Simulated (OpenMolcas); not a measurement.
# Pt⁶⁺ among point charges: CASSCF and CASPT2 levels and susceptibility

Aim: the splitting of the states of Pt⁶⁺ in the field of 6 point charges, its lowest levels with spin-orbit coupling and its magnetic susceptibility.

Method: state-averaged CASSCF and CASPT2, spin-orbit coupling by RASSI with atomic mean-field integrals. Code: OpenMolcas 26.06.

**1. The atom as given**

- Species: Pt⁶⁺ (platinum, Z = 78, 72 electrons)
- Basis: ANO-RCC-VDZP [7s6p4d2f], 59 functions
- Scalar Hamiltonian: DKH2, point nucleus
- Inactive shells: 1s 2s 2p 3s 3p 3d 4s 4p 4d 4f 5s 5p
- Active space: 4 electrons in 5 orbitals (5d)
- Some configurations of this space: 5d⁴
- Orbitals: optimised for each spin and parity, averaged over all roots

Outer shells as boxes (Hund's rule):

5d4
```
5d [↑ ][↑ ][↑ ][↑ ][  ]
```

The ion sits among 6 point charges of -1.7 e arranged as an octahedron (Oh), 2.21 Å from the ion.

Each step is its own input file, run in one work folder so that later steps find the files of earlier ones. Labels, J, g values, rates, χT and fits are worked out afterwards by a script from the matrices that RASSI stores. The input lists half of the charges; inversion (Group=XYZ) makes the rest.

**2. One- and two-electron integrals**

File a.inp:

```
&GATEWAY
Coord
1

Pt 0.0 0.0 0.0
Basis=ANO-RCC-VDZP
Group=XYZ
NoMove
AngMom=0.0 0.0 0.0
AMFI
XField
3 Angstrom 0
2.210000 0.000000 0.000000 -1.700000
0.000000 2.210000 0.000000 -1.700000
0.000000 0.000000 2.210000 -1.700000
&SEWARD
```

Command:

```
> OMP_NUM_THREADS=1 MOLCAS_MEM=1689 MOLCAS_PROJECT=a pymolcas a.inp > a.log
```

The program printed:

```text
Basis set label: PT.ANO-RCC...7S6P4D2F.

      Electronic valence basis set:
      ------------------
      Associated Effective Charge  78.000000 au
      Associated Actual Charge     78.000000 au
      Nuclear Model: Point charge

      Shell  nPrim  nBasis  Cartesian Spherical Contaminant
         s      24       7        X
         p      21       6        X
         d      15       4                 X
         f      11       2                 X
                  Relativistic Douglas-Kroll-Hess integrals:
                    - DKH order of Hamiltonian: 2
                    - DKH order of Properties : 0
                  Atomic mean-field integrals
```

**3. CASSCF: quintets of even parity, 5 roots**

File a.inp:

```
&RASSCF
FileOrb=start.orb
Symmetry=1
Spin=5
nActEl=4 0 0
Inactive=15 19
Ras2=5 0
CIRoot=5 5 1
SDav=5
CIMx=300
Iter=120 100
PrWF=0.3
OrbListing=Nothing
MaxOrb=0
>>> COPY $Project.JobIph JOB001
```

Command:

```
> OMP_NUM_THREADS=1 MOLCAS_MEM=1689 MOLCAS_PROJECT=a pymolcas a.inp > a.log
```

start.orb holds the contracted functions of the basis, ordered by shell, or the orbitals of the step before.

The program printed, cut to the lines that bear on the results:

```text
[...]
      Number of active orbitals                  5
[...]
      Spin quantum number                      2.0
[...]
      Active orbitals                            5   0
[...]
      Number of CSFs                             5
      Number of root(s) required                 5
[...]
      Convergence after  7 iterations
[...]
      Natural orbitals and occupation numbers for root  1
      sym 1:   1.000000   1.000000   0.000000   1.000000   1.000000
      Natural orbitals and occupation numbers for root  2
      sym 1:   1.000000   1.000000   1.000000   1.000000   0.000000
      Natural orbitals and occupation numbers for root  3
      sym 1:   1.000000   1.000000   1.000000  -0.000000   1.000000
::    RASSCF root number  1 Total energy: -18402.16818516
::    RASSCF root number  2 Total energy: -18402.16818516
::    RASSCF root number  3 Total energy: -18402.15355230
::    RASSCF root number  4 Total energy: -18402.15355230
::    RASSCF root number  5 Total energy: -18402.15355230
```

**4. Reference wave functions, triplets of even parity, 45 roots**

File a.inp:

```
&RASSCF
FileOrb=start.orb
Symmetry=1
Spin=3
nActEl=4 0 0
Inactive=15 19
Ras2=5 0
CIRoot=45 45 1
SDav=45
CIMx=300
Iter=120 100
PrWF=0.3
OrbListing=Nothing
MaxOrb=0
>>> COPY $Project.JobIph JOB002
```

The program printed, cut to the lines that bear on the results:

```text
[...]
      Number of active orbitals                  5
[...]
      Spin quantum number                      1.0
[...]
      Active orbitals                            5   0
[...]
      Number of CSFs                            45
      Number of root(s) required                45
[...]
      Convergence after  7 iterations
[...]
      Natural orbitals and occupation numbers for root  1
      sym 1:   0.998716   1.644165   0.998320   0.255392   0.103408
      Natural orbitals and occupation numbers for root  2
      sym 1:   1.644932   0.999336   0.997528   0.104089   0.254115
      Natural orbitals and occupation numbers for root  3
      sym 1:   0.999199   0.997618   1.645151   0.253741   0.104292
::    RASSCF root number  1 Total energy: -18402.07888449
::    RASSCF root number  2 Total energy: -18402.07888449
::    RASSCF root number  3 Total energy: -18402.07888449
[...]
::    RASSCF root number 27 Total energy: -18402.03567454
::    RASSCF root number 28 Total energy: -18402.03172826
::    RASSCF root number 29 Total energy: -18402.03172826
::    RASSCF root number 30 Total energy: -18402.03172826
```

**5. Reference wave functions, singlets of even parity, 50 roots**

File a.inp:

```
&RASSCF
FileOrb=start.orb
Symmetry=1
Spin=1
nActEl=4 0 0
Inactive=15 19
Ras2=5 0
CIRoot=50 50 1
SDav=50
CIMx=300
Iter=120 100
PrWF=0.3
OrbListing=Nothing
MaxOrb=0
>>> COPY $Project.JobIph JOB003
```

The program printed, cut to the lines that bear on the results:

```text
[...]
      Number of active orbitals                  5
[...]
      Spin quantum number                      0.0
[...]
      Active orbitals                            5   0
[...]
      Number of CSFs                            50
      Number of root(s) required                50
[...]
      Convergence after  6 iterations
[...]
      Natural orbitals and occupation numbers for root  1
      sym 1:   1.040122   1.607944   0.309628   0.094655   0.947651
      Natural orbitals and occupation numbers for root  2
      sym 1:   1.671231   1.201082   0.127469   0.204160   0.796059
      Natural orbitals and occupation numbers for root  3
      sym 1:   1.689904   1.090219   0.206490   0.123609   0.889779
::    RASSCF root number  1 Total energy: -18402.03093981
::    RASSCF root number  2 Total energy: -18402.03093981
::    RASSCF root number  3 Total energy: -18402.03093981
[...]
::    RASSCF root number 27 Total energy: -18401.96792863
::    RASSCF root number 28 Total energy: -18401.96792863
::    RASSCF root number 29 Total energy: -18401.94956654
::    RASSCF root number 30 Total energy: -18401.94956654
```

**6. State interaction with spin-orbit coupling**

File a.inp:

```
&RASSI
NrOfJobIphs=3 5 45 50
1 2 3 4 5
1 2 3 4 5 6 7 8 9 10 11 12 13 14 15 16 17 18 19 20 21 22 23 24 25 26 27
28 29 30 31 32 33 34 35 36 37 38 39 40 41 42 43 44 45
1 2 3 4 5 6 7 8 9 10 11 12 13 14 15 16 17 18 19 20 21 22 23 24 25 26 27
28 29 30 31 32 33 34 35 36 37 38 39 40 41 42 43 44 45 46 47 48 49 50
IphNames
JOB001
JOB002
JOB003
EJob
SpinOrbit
DIPRint=1.0
SOCoupling=1000.0
Subsets=2
Property=9
'ANGMOM' 1 'ANGMOM' 2 'ANGMOM' 3 'MLTPL  1' 1 'MLTPL  1' 2 'MLTPL  1' 3
'AMFI' 1 'AMFI' 2 'AMFI' 3
SOProperty=3
'ANGMOM' 1 'ANGMOM' 2 'ANGMOM' 3
```

Command:

```
> OMP_NUM_THREADS=1 MOLCAS_MEM=1689 MOLCAS_PROJECT=a pymolcas a.inp > a.log
```

The program printed, cut to the lines that bear on the results:

```text
SPIN-FREE ENERGIES:
  (Shifted by EMIN (a.u.) =     -18402.1681851554)
 SF State       Relative EMIN(au)   Rel lowest level(eV)    D:o, cm**(-1)      L_eff
     1             0.0000000000        0.0000000000              0.0000         2.0
     2             0.0000000000        0.0000000000              0.0000         2.0
     3             0.0146328544        0.3981802538           3211.5403         2.0
     4             0.0146328544        0.3981802538           3211.5403         2.0
     5             0.0146328544        0.3981802538           3211.5403         2.0
     6             0.0893006614        2.4299947889          19599.2297         4.6
     7             0.0893006614        2.4299947889          19599.2297         4.6
     8             0.0893006614        2.4299947889          19599.2297         4.6
     9             0.0970046083        2.6396298630          21290.0506         5.0
    10             0.0970046083        2.6396298630          21290.0506         5.0
[...]
Eigenvalues of complex Hamiltonian:
   -----------------------------------
  (Shifted by EMIN (a.u.) =     -18402.1681851554)
 SO State       Relative EMIN(au)   Rel lowest level(eV)    D:o, cm**(-1)     J-value
     1            -0.0949002111        0.0000000000              0.0000         0.1
     2            -0.0606393476        0.9322855897           7519.3904         0.8
     3            -0.0606393476        0.9322855896           7519.3904         0.9
     4            -0.0606393476        0.9322855896           7519.3904         0.8
     5            -0.0355671965        1.6145335784          13022.0915         1.9
     6            -0.0355671965        1.6145335784          13022.0915         1.3
     7            -0.0317495142        1.7184180048          13859.9759         1.5
     8            -0.0317495143        1.7184180047          13859.9759         1.7
     9            -0.0317495142        1.7184180048          13859.9759         1.8
    10            -0.0183557698        2.0828803575          16799.5630         2.4
    11            -0.0122278694        2.2496290223          18144.4817         2.4
[...]
```


Spin-free states, with their symmetry labels:

```
state  degeneracy  E (cm-1)  free-ion L (%)
   5E           2         0         D (100)
  5T2           3      3212         D (100)
  3T1           3     19599          H (75)
   3E           2     21290          H (98)
  3T2           3     22661          H (74)
  3T1           3     22680          H (51)
  3A2           1     24475         F (100)
  3T1           3     25078          H (56)
  3A1           1     25794         G (100)
  3T2           3     26128          F (65)
   3E           2     27406          G (94)
  3T1           3     27805          G (69)
  3T1           3     29083          F (44)
  3T2           3     29949          G (88)
  1T2           3     30122          I (69)
   1E           2     30145          I (90)
  1A2           1     31772          I (99)
  1T2           3     32513          G (50)
  1A1           1     32685          I (55)
  1T1           3     33124          I (64)
   3E           2     34054          D (96)
  1T2           3     34935          I (80)
  3T2           3     35452          D (98)
   1E           2     35956          G (92)
```

With spin-orbit coupling:

| E (cm-1) | Degeneracy | Label | 2S+1 |
| --- | --- | --- | --- |
| 0.0 | 1 | A1 | 5 |
| 7519 | 3 | T1 | 5 |
| 13022 | 2 | E | 5 |
| 13860 | 3 | T2 | 5 |
| 16800 | 1 | A2 | 5 |
| 18144 | 3 | T2 | 5 |
| 18873 | 3 | T1 | 5 |
| 20485 | 1 | A1 | 5 |
| 20663 | 2 | E | 5 |
| 20784 | 3 | T1 | 5 |
| 20895 | 3 | T2 | 5 |
| 27820 | 1 | A1 | 3 |
| 29996 | 3 | T2 | 3 |
| 30509 | 2 | E | 3 |
| 31122 | 3 | T1 | 3 |
| 33027 | 1 | A1 | 3 |
| 34385 | 3 | T1 | 3 |
| 36420 | 3 | T2 | 3 |
| 36787 | 3 | T2 | 3 |
| 37222 | 2 | E | 3 |
| 37731 | 3 | T1 | 3 |
| 38487 | 3 | T1 | 3 |
| 38577 | 1 | A2 | 3 |
| 38746 | 2 | E | 3 |

The table of states holds 24 of 43 computed; the rest, higher up, is left out.

Powder χT (cm³ K/mol): 0.00 at 2 K, 0.00 at 5 K, 0.00 at 10 K, 0.00 at 20 K, 0.01 at 50 K, 0.01 at 100 K, 0.02 at 150 K, 0.02 at 200 K, 0.03 at 250 K, 0.03 at 300 K.

A ligand-field fit to the states below 45000 cm-1 gives 10Dq = 3331 cm-1, B = 1003 cm-1 and C = 4204 cm-1 (C/B = 4.19), with a deviation of 30 cm-1.

Orbitals of the lowest block (energies include the constant potential of the surroundings):

```
shell     space  energy (hartree)  mean occupation  ⟨r²⟩ (bohr²)
   1s  inactive        -2890.9887            2.000      0.000375
   2s  inactive         -514.3991            2.000       0.00612
   2p  inactive         -448.1651            6.000       0.00512
   3s  inactive         -123.8836            2.000        0.0398
   3p  inactive         -104.1357            6.000        0.0407
   3d  inactive          -81.6290           10.000        0.0340
   4s  inactive          -28.5186            2.000         0.195
   4p  inactive          -21.8900            6.000         0.220
   4d  inactive          -13.4574           10.000         0.253
   4f  inactive           -4.0974           14.000         0.314
   5s  inactive           -5.0552            2.000          1.03
   5p  inactive           -3.1300            6.000          1.28
   5d      RAS2                              4.000          2.02
```

[end of part 1 of 2]

Timing: of two timed runs behind this, the shorter took 6.1 s of wall time and the longer 19 s, on one thread of Arm Neoverse V2. The hosts were shared with other jobs, which can slow a run.
